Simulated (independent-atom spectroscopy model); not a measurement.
# Characterising BiSe2 on paper

What would one expect for BiSe2? Wanted: its photoelectron survey, its attenuation of X-rays, its core-loss edges and its thin-foil X-ray spectrum.

Method: independent atoms, textbook formulas over atomic cross sections; no chemical shifts or fine structure; level and line energies, yields and scattering factors come from tables; computed with independent-atom spectroscopy model, version 2.

## Step 1: What is given

```
formula          : BiSe2
density          : 7.002 g/cm³ (from a DFT-relaxed cell)
molar mass       : 366.92 g/mol
atoms per volume : 34.5 per nm³
```

| element | atoms (%) | mass (%) |
| --- | --- | --- |
| Bi | 33.3 | 57.0 |
| Se | 66.7 | 43.0 |

## Step 2: XPS survey

Model: photoelectron survey: area = atoms x Dirac-Hartree-Slater cross section x dipole angular factor (unpolarised) x TPP-2M path with the stated gap; tabulated elemental binding energies, no chemical shifts, flat transmission; full shells over 14 eV, above 150 eV kinetic energy and 1 percent.

The inputs of this calculation:

```json
{
  "elements": ["Bi", "Se"],
  "counts": [1, 2],
  "density": 7.002,
  "photon_energy": 9251.7,
  "source_analyser_angle": 60,
  "valence_electrons": 17,
  "tpp_gap_parameter": 0.0
}
```

Units: density in g/cm³, photon_energy in eV, source_analyser_angle in degrees, tpp_gap_parameter in eV.

The script writes no log. Its result record:

```text
{
  "status": "converged",
  "peak_element": ["Bi", "Bi", "Bi", "Bi", "Bi", "Bi", "Se", "Bi", "Se", "Se", "Bi", "Bi", "Bi", "Bi", "Bi", "Se", "Se", "Se", "Bi", "Bi", "Bi", "Bi", "Bi"],
  "peak_orbital": ["5d5/2", "5d3/2", "5p3/2", "5p1/2", "4f7/2", "5s", "3p3/2", "4f5/2", "3p1/2", "3s", "4d5/2", "4d3/2", "4p3/2", "4p1/2", "4s", "2p3/2", "2p1/2", "2s", "3d5/2", "3d3/2", "3p3/2", "3p1/2", "3s"],
  "peak_binding [eV]": [23.8, 26.9, 92.6, 119.0, 157.0, 159.3, 160.7, 162.3, 166.5, 229.6, 440.1, 464.0, 678.8, 805.2, 939.0, 1433.9, 1474.3, 1652.0, 2580.0, 2688.0, 3177.0, 3696.0, 3999.0],
  "peak_area [% of strongest]": [2.9924, 2.3952, 6.5034, 3.93, 2.6611, 3.7766, 5.8395, 2.1983, 3.2514, 10.091, 22.175, 17.293, 31.954, 18.352, 15.45, 37.017, 20.503, 55.632, 85.357, 65.259, 100.0, 51.783, 36.918]
}
```

With kinetic energies (work function left out):

| peak | binding (eV) | kinetic (eV) | area (%) |
| --- | --- | --- | --- |
| Bi 5d5/2 | 23.8 | 9227.9 | 2.99 |
| Bi 5d3/2 | 26.9 | 9224.8 | 2.40 |
| Bi 5p3/2 | 92.6 | 9159.1 | 6.50 |
| Bi 5p1/2 | 119.0 | 9132.7 | 3.93 |
| Bi 4f7/2 | 157.0 | 9094.7 | 2.66 |
| Bi 5s | 159.3 | 9092.4 | 3.78 |
| Se 3p3/2 | 160.7 | 9091.0 | 5.84 |
| Bi 4f5/2 | 162.3 | 9089.4 | 2.20 |
| Se 3p1/2 | 166.5 | 9085.2 | 3.25 |
| Se 3s | 229.6 | 9022.1 | 10.1 |
| Bi 4d5/2 | 440.1 | 8811.6 | 22.2 |
| Bi 4d3/2 | 464.0 | 8787.7 | 17.3 |
| Bi 4p3/2 | 678.8 | 8572.9 | 32.0 |
| Bi 4p1/2 | 805.2 | 8446.5 | 18.4 |
| Bi 4s | 939.0 | 8312.7 | 15.4 |
| Se 2p3/2 | 1433.9 | 7817.8 | 37.0 |
| Se 2p1/2 | 1474.3 | 7777.4 | 20.5 |
| Se 2s | 1652.0 | 7599.7 | 55.6 |
| Bi 3d5/2 | 2580.0 | 6671.7 | 85.4 |
| Bi 3d3/2 | 2688.0 | 6563.7 | 65.3 |
| Bi 3p3/2 | 3177.0 | 6074.7 | 100 |
| Bi 3p1/2 | 3696.0 | 5555.7 | 51.8 |
| Bi 3s | 3999.0 | 5252.7 | 36.9 |

Spectrum (XPS); heights are relative areas.

```
Bi 5d5/2 23.80      2.99 #
Bi 5d3/2 26.90      2.40 #
Bi 5p3/2 92.60      6.50 ##
Bi 5p1/2 119.0      3.93 #
Bi 4f7/2 157.0      2.66 #
   Bi 5s 159.3      3.78 #
Se 3p3/2 160.7      5.84 ##
Bi 4f5/2 162.3      2.20 #
Se 3p1/2 166.5      3.25 #
   Se 3s 229.6      10.1 ###
Bi 4d5/2 440.1      22.2 #######
Bi 4d3/2 464.0      17.3 ######
Bi 4p3/2 678.8      32.0 ##########
Bi 4p1/2 805.2      18.4 ######
   Bi 4s 939.0      15.4 #####
 Se 2p3/2 1434      37.0 ############
 Se 2p1/2 1474      20.5 #######
    Se 2s 1652      55.6 ##################
 Bi 3d5/2 2580      85.4 ###########################
 Bi 3d3/2 2688      65.3 #####################
 Bi 3p3/2 3177       100 ################################
 Bi 3p1/2 3696      51.8 #################
    Bi 3s 3999      36.9 ############
```
(% of the strongest)

## Step 3: Attenuation of hard X-rays

Model: mass attenuation by the mixture rule over the Elam, Ravel and Sieber tables (photoabsorption, coherent and incoherent scattering); narrow-beam half-value layer.

The inputs of this calculation:

```json
{
  "elements": ["Bi", "Se"],
  "counts": [1, 2],
  "density": 7.002,
  "photon_energy": [5, 20, 30, 50, 56.1, 71.7, 100, 150, 200, 258.0]
}
```

Units: density in g/cm³, photon_energy in keV.

The script writes no log. Its result record:

```text
{
  "status": "converged",
  "mass_attenuation [cm^2/g]": [556.35, 71.725, 24.825, 6.4358, 4.7536, 2.5155, 3.5381, 1.3025, 0.66358, 0.38404],
  "half_value_layer [mm]": [0.0017793, 0.013802, 0.039876, 0.15381, 0.20825, 0.39353, 0.27979, 0.76003, 1.4918, 2.5776],
  "photo_share [%]": [98.893, 97.556, 95.684, 91.222, 89.712, 85.493, 92.803, 86.653, 79.164, 69.852],
  "coherent_share [%]": [1.101, 2.3296, 3.9331, 7.1296, 8.0304, 10.192, 4.1695, 5.5659, 6.4949, 7.0428],
  "incoherent_share [%]": [0.0057535, 0.11398, 0.38281, 1.648, 2.258, 4.315, 3.0274, 7.7816, 14.341, 23.105]
}
```

Linear coefficient and transmission through 1 mm:

| energy (keV) | μ/ρ (cm²/g) | μ (1/cm) | half-value layer (mm) | through 1 mm |
| --- | --- | --- | --- | --- |
| 5.000 | 556 | 3900 | 0.00178 | < 1e-13 |
| 20.00 | 71.7 | 502 | 0.0138 | < 1e-13 |
| 30.00 | 24.8 | 174 | 0.0399 | 2.8e-08 |
| 50.00 | 6.44 | 45.1 | 0.154 | 0.011 |
| 56.10 | 4.75 | 33.3 | 0.208 | 0.036 |
| 71.70 | 2.52 | 17.6 | 0.394 | 0.17 |
| 100.0 | 3.54 | 24.8 | 0.280 | 0.084 |
| 150.0 | 1.30 | 9.12 | 0.760 | 0.40 |
| 200.0 | 0.664 | 4.65 | 1.49 | 0.63 |
| 258.0 | 0.384 | 2.69 | 2.58 | 0.76 |

## Step 4: Energy-loss signals

Model: core-loss signal of a thin specimen = atoms x partial cross section (first Born, Dirac-Hartree-Slater continuum), each subshell from its own tabulated edge; single scattering, no white lines; K, p, d and f edges from 35 to 3200 eV, the lower partner alone where a pair is split widely.

The inputs of this calculation:

```json
{
  "elements": ["Bi", "Se"],
  "counts": [1, 2],
  "density": 7.002,
  "beam_energy": 80,
  "collection_angle": 10,
  "window": 50
}
```

Units: density in g/cm³, beam_energy in keV, collection_angle in mrad, window in eV.

The script writes no log. Its result record:

```text
{
  "status": "converged",
  "edge_element": ["Se", "Bi", "Bi", "Se", "Bi", "Bi", "Se"],
  "edge_name": ["M45", "O3", "N67", "M23", "N5", "N3", "L3"],
  "edge_energy [eV]": [54.6, 92.6, 157.0, 160.7, 440.1, 678.8, 1433.9],
  "edge_cross_section [b]": [90896.0, 17909.0, 4269.8, 5643.8, 552.32, 215.24, 84.663],
  "edge_signal [% of strongest]": [100.0, 9.8512, 2.3487, 6.2091, 0.30382, 0.1184, 0.093142]
}
```

Spectrum (EELS); heights are relative areas.

```
Se M45 54.60       100 ################################
 Bi O3 92.60      9.85 ######################
Bi N67 157.0      2.35 ################
Se M23 160.7      6.21 ####################
 Bi N5 440.1     0.304 ########
 Bi N3 678.8     0.118 ####
  Se L3 1434    0.0931 ###
```
(bars on a logarithmic scale, % of the strongest)

## Step 5: Thin-foil X-ray spectrum

Model: thin-foil X-ray emission: photons = atoms x relativistic binary-encounter-Bethe cross section (averaged denominator) with Coster-Kronig feeding x tabulated yield and branching; no absorption or detector response; main K, L (from Ca) and M (from Gd) lines over 0.5 percent, close pairs merged.

The inputs of this calculation:

```json
{
  "elements": ["Bi", "Se"],
  "counts": [1, 2],
  "density": 7.002,
  "beam_energy": 200.0,
  "range_end": 10
}
```

Units: density in g/cm³, beam_energy in keV, range_end in keV.

The script writes no log. Its result record:

```text
{
  "status": "converged",
  "line_element": ["Se", "Se", "Se", "Se", "Se", "Bi", "Bi", "Bi"],
  "line_name": ["Ll", "Ln", "La1+2", "Lb1", "Lb3+4", "Ma1+2", "Mb", "Ll"],
  "line_energy [keV]": [1.2043, 1.2447, 1.3791, 1.4195, 1.4898, 2.4222, 2.5252, 9.4195],
  "line_intensity [% of strongest]": [4.4598, 1.6944, 100.0, 42.775, 5.874, 81.482, 41.54, 2.6082]
}
```

Spectrum (EDX), without widths or background.

```
   Se Lℓ 1.204      4.46 #
   Se Lη 1.245      1.69 #
Se Lα1+2 1.379       100 ################################
  Se Lβ1 1.419      42.8 ##############
Se Lβ3+4 1.490      5.87 ##
Bi Mα1+2 2.422      81.5 ##########################
   Bi Mβ 2.525      41.5 #############
   Bi Lℓ 9.419      2.61 #
```
(% of the strongest)

## Step 6: Outcome

| quantity | value |
| --- | --- |
| strongest photoelectron peak | Bi 3p3/2, 3177 eV |
| half-value layer at 5.000 and 258.0 keV | 0.00178 and 2.58 mm |
| strongest loss edge | Se M45, 54.60 eV |
| strongest thin-foil line | Se Lα1+2, 1.379 keV |

In words: In the survey the strongest is Bi 3p3/2 at 3177 eV; Bi gives 78 % of the summed signal with 33 % of the atoms. Bi 3d5/2 follows closely at 85 %. Bi 5s and Se 3p3/2 lie only 1.4 eV apart and may overlap, as may others. At this photon energy non-dipole terms, left out here, change the areas. Up to 258.0 keV absorption outweighs Compton scattering. μ/ρ rises across an edge between 71.7 and 100 keV. In the loss spectrum the strongest is Se M45 at 54.60 eV; Se gives 89 % of the summed signal with 67 % of the atoms. Bi N67 and Se M23 lie only 3.7 eV apart and may overlap. In the thin-foil spectrum the strongest is Se Lα1+2 at 1.379 keV; Se gives 55 % of the summed signal with 67 % of the atoms. Bi Mα1+2 follows closely at 81 %. Bonding is absent from the model, so shifts and fine structure near edges are missing.
